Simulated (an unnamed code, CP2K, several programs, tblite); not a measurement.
Energy against volume for Li₂MgBr₄ (Cmmm) from a database structure, at fixed shape and fractional coordinates, computed by several methods (PBE and r2SCAN, where shown, with plane waves in the unnamed code); the cell shown is that of r2SCAN. With free coordinates or axes held, a curve is too stiff, and on another method's shape its minimum isn't the method's own volume. Space group Cmmm (No. 65), orthorhombic; a = 7.794 Å, b = 11.023 Å, c = 3.865 Å in the conventional setting, 23.72 Å³ an atom. Li has 6 Br at 2.75–2.76 Å; Mg has 6 Br at 2.67–2.68 Å; Br has 2 Mg at 2.68 Å and 2 Li at 2.76 Å; Br has 1 Mg at 2.67 Å and 4 Li at 2.75 Å. The values are computed, spin-unpolarised, and not measurements. Energies count from each curve's lowest point; fits are third-order Birch-Murnaghan.

```
CELL_PARAMETERS angstrom
3.89717 -5.51131 0.00000
3.89717 5.51131 0.00000
0.00000 0.00000 3.86494
ATOMIC_POSITIONS crystal
Li 0.00000 0.50000 0.50000
Li 0.50000 0.00000 0.50000
Mg 0.00000 0.00000 0.00000
Br 0.23824 0.23824 0.50000
Br 0.76176 0.76176 0.50000
Br 0.75792 0.24208 0.00000
Br 0.24208 0.75792 0.00000
```

PBE/DZVP (CP2K), on the shape of the cell shown:
```
V (Å³/atom)  E (meV/atom)
     20.872         78.48
     22.295         27.79
     23.718          2.96
     25.141          0.00
     26.564          8.32
```
The points scatter about a smooth fit, so no fit is quoted.

light PBE (260 eV, its own mesh), on the shape of the cell shown:
```
V (Å³/atom)  E (meV/atom)
     21.821         26.89
     22.769          8.58
     23.718          1.53
     24.667          0.00
     25.615          4.95
     26.564         17.54
```
The points scatter about a smooth fit, as a low cutoff and a light mesh can make them, so no fit is quoted.

GFN1-xTB (tblite), on the shape of the cell shown, as a cluster of 42 atoms at the zone centre:

| V (Å³/atom) | E (meV/atom) |
| --- | --- |
| 20.872 | 51.83 |
| 22.295 | 11.80 |
| 23.718 | 0.00 |
| 25.141 | 7.75 |
| 26.564 | 29.16 |

V₀ = 23.78 Å³ an atom and B₀ = 36 GPa.

**Question.** r2SCAN, on the shape of its own relaxed cell, gives
```
V (Å³/atom)  E (meV/atom)
     22.295          9.81
     23.006          2.31
     23.718          0.00
     24.430          2.10
     25.141          7.95
```
What equilibrium volume and bulk modulus follow?

**Answer.** V₀ = 23.72 Å³ an atom and B₀ = 33 GPa.

PBE/SZV (CP2K), on the shape of the cell shown:

| V (Å³/atom) | E (meV/atom) |
| --- | --- |
| 20.872 | 227.33 |
| 22.295 | 126.93 |
| 23.718 | 60.50 |
| 25.141 | 21.84 |
| 26.564 | 0.00 |

The lowest point is an end point, so the minimum isn't bracketed.

Wall-clock times, where recorded: PBE single point in the unnamed code (6 runs, 7 atoms), 0.9 to 1.4 s each on 2 threads; r2SCAN single point in the unnamed code (5 runs, 7 atoms), 9.2 to 9.8 s each on 2 threads. They ran on Arm Neoverse V1. Each time covers all that its run computed. The hosts were shared, and the unnamed code was a development build.
